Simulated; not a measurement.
# YbP (Fm-3m): equation of state

How stiff is YbP (Fm-3m)? Energies and pressures are computed at volumes on both sides of the relaxed cell and fitted.

Method: DFT PBE+U (U_eff = 6 eV on Yb 4f), scalar-relativistic, plane waves, PAW.

These runs use a low cutoff (300 eV) and a coarse mesh on purpose, to show what cheap settings give: their numbers aren't properties of the material.

**1. The system as given**

It takes space group Fm-3m (No. 225, cubic). The conventional cell has a = 5.717 Å, b = 5.717 Å, c = 5.717 Å, α = 90.00°, β = 90.00°, γ = 90.00°. Yb (site symmetry m-3m) has 6 P at 2.86 Å as nearest neighbours. P (site symmetry m-3m) has 6 Yb at 2.86 Å as nearest neighbours.

As a file:

```
Yb P
1.0
     0.00000    2.85864    2.85864
     2.85864    0.00000    2.85864
     2.85864    2.85864    0.00000
Yb P
1 1
Direct
  0.50000 0.50000 0.50000
  0.00000 0.00000 0.00000
```

This cell comes from an earlier session at PBE+U (U_eff = 6 eV on Yb 4f): 23.360 Å³/atom at -0.07 GPa, on a 6×6×6 mesh.

Volume factors to run: 0.980, 1.020, 0.960, 1.040.

**2. Volume × 0.980**

The input, input.yaml:

```yaml
crystal:
  lattice:
    - [0.0, 2.8394555696, 2.8394555696]
    - [2.8394555696, 0.0, 2.8394555696]
    - [2.8394555696, 2.8394555696, 0.0]
  atoms:
    - { symbol: Yb, position: [0.5, 0.5, 0.5], spin: 0.05 }
    - { symbol: P, position: [0.0, 0.0, 0.0] }
basis:
  ecutwfc: 300
  ecutrho_ratio: 4
kpoints:
  mp_grid: { grid: [6, 6, 6] }
hamiltonian:
  xc: pbe
  hubbard:
    sites:
      - { species: Yb, l: f, u_eff: 6.0, starting_ns: start.occupation_matrices }
    ns_hold: { iters: 6 }
scf:
  occupations: { method: gaussian, width: 0.05 }
  lower_state_search: "off"
output:
  forces: true
  stress: true
  eigenvalues: true
  populations: true
  hubbard: { sites: [{ species: Yb, l: f }] }
magnetization:
  spin_polarized: true
```

The open shells start from the occupation matrices of the run at the neighbouring geometry (file start.occupation_matrices).

Launch:

```console
$ dft run input.yaml --threads 1 --pin off --max-ram 2560MiB --backend cpu --events-out ev --progress --plain --runs-dir out
```

Output:

```text
Warning: basis.ecutwfc = 300 eV is below the records' recommended 420 eV, and the density's cutoff is lower with it unless basis.ecutrho_ratio is high enough to keep the records' density cutoff: compare with a run at a higher cutoff
Warning: basis.ecutrho_ratio = 4 (ecutrho = 1200 eV) is below the records' recommended 1680 eV
Warning: RAYON_NUM_THREADS=1 ignored (pool sized by the plan → 1); use --threads N
Yb: projections on atomic orbitals take those of the free atom [Kr 4d10] 4f14 5s2 5p6 5d0 6s2, of charge +0.00 (hamiltonian.pseudopotentials.projection_atoms); the dataset's partial waves leave at most 1.5e-4 of an orbital's norm unspanned inside its sphere
P: projections on atomic orbitals take those of the free atom [Ne] 3s2 3p3, of charge +0.00 (hamiltonian.pseudopotentials.projection_atoms); the dataset's partial waves leave at most 1.0e-7 of an orbital's norm unspanned inside its sphere
hamiltonian.hubbard.sites[].starting_ns: atoms 0 take their starting occupation matrices from start.occupation_matrices, whose run converged (SHA-256 )
Engine: dft, aarch64-unknown-linux-gnu
Pseudopotentials: kind: paw
Pseudopotential: Yb, paw, valence charge 24, recommended cutoff 420 eV (normal), Yb.paw
Pseudopotential: P, paw, valence charge 5, recommended cutoff 420 eV (normal), P.paw
Functional definition: PBE
  parameter kappa = 0.804
  parameter beta = 0.06672455060314922
  exchange = pbe_x(kappa = kappa, mu = beta*pi^2/3)
  correlation = pbe_c(beta = beta)
Crystal: 2 atoms, lattice volume = 45.786 Å³
Basis set: ecut = 300 eV, 537 PW (Γ), exchange–correlation on 48×48×48 points (8 copies of the dense FFT grid, shifted against one another)
Bands: 19, of which v1, the nominal top of the filled ones, is band 15 counted from 1 (14 counted from 0)
Symmetry: 48 space group operations
Space group: Fm-3m (ITA 225), of the structure as read, at distance tolerance 3.6e-5 Å
Magnetic group: BNS 225.116 (UNI 1618), of the structure as read, at distance tolerance 3.6e-5 Å
k-points: 16 of 216
Non-local potential: Yb, projectors of the file, l = 0: 3, l = 1: 2, l = 2: 2, l = 3: 3
Non-local potential: P, projectors of the file, l = 0: 2, l = 1: 2, l = 2: 2
PAW form: soft (Blöchl's): semilocal exchange-correlation on the pseudo side does not see the compensation charge
PAW one-centre angular grid: Yb, 590 points (default); XC on 64 Gauss nodes
PAW one-centre angular grid: P, 110 points (default); XC on 64 Gauss nodes
Initial density: superposition of atomic densities (chi_scale 0.1, normalization cell)
Starting moments: Σ|m| = 0.05 μB on 1 of 2 sites
Initial wavefunctions: pseudopotential atomic-orbital guess
Functional: x = pbe(κ = 0.804, μ = 0.2195149727645171), c = pbe(β = 0.06672455060314922)
iter 1 solved again at ethr=1.56e-3 eV; its pass at ethr=3.10e-3 eV (dr2=4.52e-1 eV) is discarded
SCF iter   1: F=—  HF=-14552.087340 eV  |F-HF|=—  |Δ(HF+E_count)|=         —  Δρ=1.25e-2 (↑1.25e-2 ↓1.23e-2)  dr2=4.48e-1  dr2_m=1.53e-3  M=0.016 μB ∫|m|=0.016 μB  β_m=0.30  ethr=1.56e-3  ⟨swp⟩=1.0  Hψ=3593  notcnv=0
preconditioner: auto → Kerker (q_TF=auto, 2.528 Å⁻¹)  [metal: Δε(μ)=0.013 eV  Ē_g=11.383 eV  σ=0.050 eV  W_gap=0.15  n_scr=14 (ndim 8)  ℏωp=28.5 eV  f_vac=0.000  D(μ)=2.86/eV (n_scr^D=26)]
spin=Collinear: Kerker preconditioning applied to the charge; magnetization (m = ρ↑ − ρ↓) channel mixes plain (no charge-response kernel on spin).
SCF iter   2: F=—  HF=-14552.056081 eV  |F-HF|=—  |Δ(HF+E_count)|=   3.13e-2  Δρ=1.22e-2 (↑1.03e-2 ↓1.22e-2)  dr2=2.65e-1  dr2_m=1.22e-3  M=0.007 μB ∫|m|=0.007 μB  β_m=0.30  ethr=1.55e-3  ⟨swp⟩=1.5  Hψ=640  notcnv=0
preconditioner: auto → none  [insulator: Δε(μ)=0.070 eV  Ē_g=11.512 eV  σ=0.050 eV  W_gap=0.66  n_scr=14 (ndim 8)  ℏωp=28.5 eV  f_vac=0.000  D(μ)=1.89/eV (n_scr^D=14)  ε∞_Penn≈7.1]
SCF iter   3: F=—  HF=-14552.047197 eV  |F-HF|=—  |Δ(HF+E_count)|=   8.88e-3  Δρ=1.15e-2 (↑1.15e-2 ↓9.84e-3)  dr2=2.39e-1  dr2_m=4.30e-4  M=0.012 μB ∫|m|=0.012 μB  β_m=0.30  ethr=9.15e-4  ⟨swp⟩=2.2  Hψ=1233  notcnv=0  defer=5
SCF iter   4: F=—  HF=-14552.025299 eV  |F-HF|=—  |Δ(HF+E_count)|=   2.19e-2  Δρ=3.35e-3 (↑2.01e-3 ↓3.35e-3)  dr2=1.04e-2  dr2_m=4.23e-4  M=0.005 μB ∫|m|=0.005 μB  β_m=0.30  ethr=8.23e-4  ⟨swp⟩=2.5  Hψ=1058  notcnv=0  defer=10
SCF iter   5: F=—  HF=-14552.026009 eV  |F-HF|=—  |Δ(HF+E_count)|=   7.10e-4  Δρ=1.65e-3 (↑1.65e-3 ↓4.04e-4)  dr2=1.46e-3  dr2_m=2.16e-4  M=0.005 μB ∫|m|=0.005 μB  β_m=0.30  ethr=3.58e-5  ⟨swp⟩=2.3  Hψ=1243  notcnv=0  defer=10
SCF iter   6: F=—  HF=-14552.025880 eV  |F-HF|=—  |Δ(HF+E_count)|=   1.29e-4  Δρ=9.24e-4 (↑9.24e-4 ↓2.63e-4)  dr2=2.81e-4  dr2_m=1.27e-4  M=0.004 μB ∫|m|=0.004 μB  β_m=0.30  ethr=5.05e-6  ⟨swp⟩=1.4  Hψ=710  notcnv=0  defer=10
SCF iter   7: F=—  HF=-14552.025877 eV  |F-HF|=—  |Δ(HF+E_count)|=   2.85e-6  Δρ=5.34e-4 (↑3.00e-4 ↓5.34e-4)  dr2=2.68e-5  dr2_m=7.25e-5  M=0.003 μB ∫|m|=0.003 μB  β_m=0.30  ethr=9.70e-7  ⟨swp⟩=2.5  Hψ=1018  notcnv=0  defer=10
Mixer restart at iter 7: flushing history
SCF iter   8: F=—  HF=-14552.025879 eV  |F-HF|=—  |Δ(HF+E_count)|=         —  Δρ=3.56e-4 (↑2.61e-4 ↓3.56e-4)  dr2=4.86e-6  dr2_m=3.99e-5  M=0.003 μB ∫|m|=0.003 μB  β_m=0.30  ethr=9.25e-8  ⟨swp⟩=1.0  Hψ=598  notcnv=0  defer=10
[... 1 line left out ...]
spin-set hold released at iteration 8 (site moments contracting): the magnetisation degrees of freedom join the quasi-Newton model from the next iteration; the mixer history was flushed
[... 2 lines left out ...]
SCF iter  11: F=—  HF=-14552.025888 eV  |F-HF|=—  |Δ(HF+E_count)|=   2.27e-5  Δρ=9.94e-5 (↑9.94e-5 ↓9.57e-5)  dr2=5.92e-9  dr2_m=3.99e-6  M=0.002 μB ∫|m|=0.002 μB  β_m=0.54  ethr=3.45e-10  ⟨swp⟩=6.4  Hψ=3524  notcnv=0
iter 12 did not close the SCF: its close was put off for a magnetic moment that had not settled (scf_convergence_deferred on its scf_iter line)
SCF iter  12: F=-14552.025889 eV  HF=-14552.025889 eV  |F-HF|=4.00e-8  |Δ(HF+E_count)|=   1.01e-6  Δρ=7.23e-6 (↑6.52e-6 ↓7.23e-6)  dr2=9.03e-10  dr2_m=1.98e-8  M=0.001 μB ∫|m|=0.001 μB  β_m=0.72  ethr=2.04e-11  ⟨swp⟩=4.4  Hψ=2095  notcnv=0
iter 13 did not close the SCF: its close was put off for a magnetic moment that had not settled (scf_convergence_deferred on its scf_iter line)
SCF iter  13: F=-14552.025889 eV  HF=-14552.025889 eV  |F-HF|=2.85e-8  |Δ(HF+E_count)|=   6.82e-8  Δρ=6.39e-6 (↑3.83e-6 ↓6.39e-6)  dr2=2.91e-8  dr2_m=5.27e-9  M=0.000 μB ∫|m|=0.000 μB  β_m=0.86  ethr=3.11e-12  ⟨swp⟩=1.2  Hψ=1910  notcnv=0
iter 14 did not close the SCF: its close was put off for a magnetic moment that had not settled (scf_convergence_deferred on its scf_iter line)
SCF iter  14: F=-14552.025889 eV  HF=-14552.025889 eV  |F-HF|=2.70e-9  |Δ(HF+E_count)|=   1.06e-8  Δρ=1.66e-6 (↑7.39e-7 ↓1.66e-6)  dr2=1.95e-9  dr2_m=2.41e-10  M=0.000 μB ∫|m|=0.000 μB  β_m=0.71  ethr=3.11e-12  ⟨swp⟩=1.1  Hψ=1900  notcnv=0
iter 15 did not close the SCF: its close was put off for a magnetic moment that had not settled (scf_convergence_deferred on its scf_iter line)
SCF iter  15: F=-14552.025889 eV  HF=-14552.025889 eV  |F-HF|=8.19e-11  |Δ(HF+E_count)|=  5.48e-10  Δρ=4.48e-7 (↑4.48e-7 ↓4.01e-7)  dr2=1.15e-11  dr2_m=7.26e-11  M=0.000 μB ∫|m|=0.000 μB  β_m=0.86  ethr=3.11e-12  ⟨swp⟩=1.3  Hψ=1765  notcnv=0
SCF iter  16: F=-14552.025889 eV  HF=-14552.025889 eV  |F-HF|=1.46e-11  |Δ(HF+E_count)|=  1.78e-10  Δρ=1.38e-7 (↑1.09e-7 ↓1.38e-7)  dr2=1.31e-11  dr2_m=3.59e-12  M=0.000 μB ∫|m|=0.000 μB  ethr=1.00e-12  ⟨swp⟩=1.0  Hψ=1603  notcnv=0
WARN: the starting moments were not kept: the SCF closed with an absolute magnetisation of 4.9e-6 μB, where they sum to 0.05 μB in size (1 site). That is at most 0.1 of that sum. Measured as dr2_m measures the in/out step, that magnetisation stands 4.2e-12 eV from none, at or under the dr2_threshold of 1.0e-7 eV: it is no larger than a step whose dr2_m would equal this threshold. The system may hold no moment; this SCF shows only that its start led to no more than that. To try another start: raise the starting moments (crystal.atoms[].spin, magnetization.per_species, magnetization.initial_magnetization, or on a non-collinear deck that types none of these the spinor_matrix: blocks that start its atoms; where the total moment is fixed, keep their sum and leave initial_magnetization as it is; typed ones take the place of any that the run laid by itself, positive ones on a crystal's lanthanoids without a Hubbard term where scf.initial_density.shell_occupations: [] is typed) or, if the notice of its spin-set hold's release reads "site moments contracting" or "site moments show no strong build", lengthen the hold (scf.mixing.spin_hold: { on: { confirm: 4 } }). Each may lead to a state that holds a moment. A second SCF, from the converged charge density, with the starting moments and any scf.initial_density.shell_occupations laid on it anew, would have followed, and was not run: the deck does not ask for one (magnetization.retry_lost_moments is false, the default). To let it run, set magnetization.retry_lost_moments: true and run the deck again, where that key's refused combinations let it; where memory then withholds it, that run's warning says so.
SCF 1 converged in 16 iterations: F = -14552.025889 eV  dr2 = 1.31e-11
SCF converged after 16 iterations
Magnetization: 0.0000 μB (14.5000 up, 14.5000 down)
Absolute magnetization: 0.0000 μB (∫|ρ↑−ρ↓|, with the PAW one-centre terms)
Spin contamination: 0.0000 ħ² per cell (⟨S²⟩ above its minimum at these occupations)
Per-site moments (μB) at R_I (Å): [(7.334118387849204e-7, 1.1712754224600002), (3.1192340978222823e-6, 1.1712754224600002)]
Free energy (F): -14552.025889 eV
Harris-Foulkes:  -14552.025889 eV  (|F-HF|=1.46e-11)
Internal energy: -14552.023146 eV  (E = F + TS)
E sigma→0 (E₀):  -14552.024518 eV
Entropy (-TS):   -0.002743 eV (-1.372 meV/atom)
Fermi energy:    10.050492 eV
--- Per-component energies (eV) ---
  E_band       = 21.674346
  E_kinetic    = 427.645504
  E_local      = -6391.936456  (includes V_loc(G=0)·N_el)
  E_nonlocal   = 588.839295
  E_hartree    = 2802.122754
  E_xc         = -226.272903
  E_vxc        = -266.092029  (∫ρ·V_xc dr)
  E_hubbard    = 0.577437  (on-site DFT+U / exact-exchange correction)
  E_vhub       = -40.256347  (the Hubbard potential's part of the band-sum identity)
  E_paw        = -7927.945328  (= ΣΔE_a)
  E_vpaw       = 99.228481  (= ΣTr[D̂ρ^β])
  E_aug_tail   = 0.000027  (compensation charges beyond the density's cutoff)
  E_ewald      = -3825.053475
  E_smearing   = -0.002743  (= −TS)
  E_closure    = 0.000000  (closes the sum)
  Σ components = -14552.025889   (vs F -14552.025889, Δ=0.00e0)
--- Specified on-site occupations, and those of the state reported ---
  electrons in the specified blocks: 13.8097 specified, 13.8037 found
  site 0 (l=f) ↓: largest change of an orbital's occupation 0.0007; electrons 6.9048 specified, 6.9019 found; spectral distance 0.0013
  site 0 (l=f) ↑: largest change of an orbital's occupation 0.0007; electrons 6.9048 specified, 6.9019 found; spectral distance 0.0013
--- Forces (eV/Å), atoms counted from 1 ---
  atom   1  Yb     0.00000000     0.00000000     0.00000000
  atom   2  P     -0.00000000     0.00000000    -0.00000000
  max |Σ_I F_I| component: 1.32e-28 eV/Å
--- Stress (GPa, compression-positive) ---
        1.092683       0.000000       0.000000
        0.000000       1.092683      -0.000000
        0.000000       0.000000       1.092683
  P = ⅓ Tr σ = 1.0927 GPa (10.927 kbar)
--- Band table (eV; the first three rows and the last of 32) ---
  k-point 0 ↑: bands = ["-39.2490", "-11.6240", "-11.6240", "-11.6240", "0.1681", "8.6601", "8.6601", "8.6601", "8.7989", "8.9317", "8.9317", "8.9317", "11.4856", "11.4856", "11.4856", "13.5609", "13.5609", "13.5609", "14.5039"]
  k-point 1 ↑: bands = ["-39.2475", "-11.6813", "-11.6293", "-11.6293", "0.5007", "8.4617", "8.6843", "8.6843", "8.8115", "8.9072", "8.9072", "8.9328", "10.0316", "10.6657", "10.6657", "13.8389", "14.1366", "14.1366", "15.7596"]
  k-point 2 ↑: bands = ["-39.2444", "-11.7926", "-11.6401", "-11.6401", "1.2934", "7.3310", "8.7773", "8.7773", "8.8339", "8.8688", "8.8688", "8.9338", "9.0934", "9.6638", "9.6638", "14.3726", "15.5174", "15.5174", "17.9065"]
  k-point 15 ↓: bands = ["-39.2411", "-11.7772", "-11.7232", "-11.7023", "1.5448", "8.3358", "8.3608", "8.5903", "8.8758", "8.8995", "8.9309", "8.9491", "8.9650", "9.3287", "9.4663", "13.3567", "15.3347", "16.4095", "17.4555"]
Occupation matrices written to <dir>
--- Löwdin populations: 2 sites ---
  site symbol       q [e]    m [muB]
     0     Yb     24.0333     0.0000
     1      P      4.9331     0.0000
  spilling = 0.001158 (of n_electrons = 29.000000)
--- Occupation matrices: 1 shell (run DFT+U table (all-electron-ortho-atomic); ε = 5.93e-5) ---
  Yb0 f_4F: site group Oh (m-3m)
  Yb0 f_4F up     Tr n = 6.9019  λ = 0.976 0.976 0.976 0.991 0.991 0.991 0.998  [3× z3 0.33 (T1u 1.00) T1u(1.00) | 3× z(x2-y2) 0.33 (T2u 1.00) T2u(1.00) | xyz 1.00 (A2u 1.00) A2u(1.00)]
  Yb0 f_4F dn     Tr n = 6.9019  λ = 0.976 0.976 0.976 0.991 0.991 0.991 0.998  [3× z3 0.33 (T1u 1.00) T1u(1.00) | 3× z(x2-y2) 0.33 (T2u 1.00) T2u(1.00) | xyz 1.00 (A2u 1.00) A2u(1.00)]
  specified occupation → Yb0 f_4F up: matrix, ‖Δ‖_F = 0.0013, Tr Δ = +0.0030, displaced = 0.0015, d_λ = 0.0013; orbital distance = 0.0000
  specified occupation → Yb0 f_4F dn: matrix, ‖Δ‖_F = 0.0013, Tr Δ = +0.0030, displaced = 0.0015, d_λ = 0.0013; orbital distance = 0.0000
  Tr n, λ and their labels are of the run-group-symmetrised matrices; stabiliser: 96 of 96 elements of G0×{1,Θ} (closed), max defect 3.9e-7 at τ = 1.3e-5
```

It took 3.7 s on 1 thread of Arm Neoverse V1, shared host; peak memory 0.3 GiB.

Result: volume 22.893 Å³/atom, pressure 1.09 GPa, a metal on this mesh, no moment left.

(Part 1 of 4 ends here.)
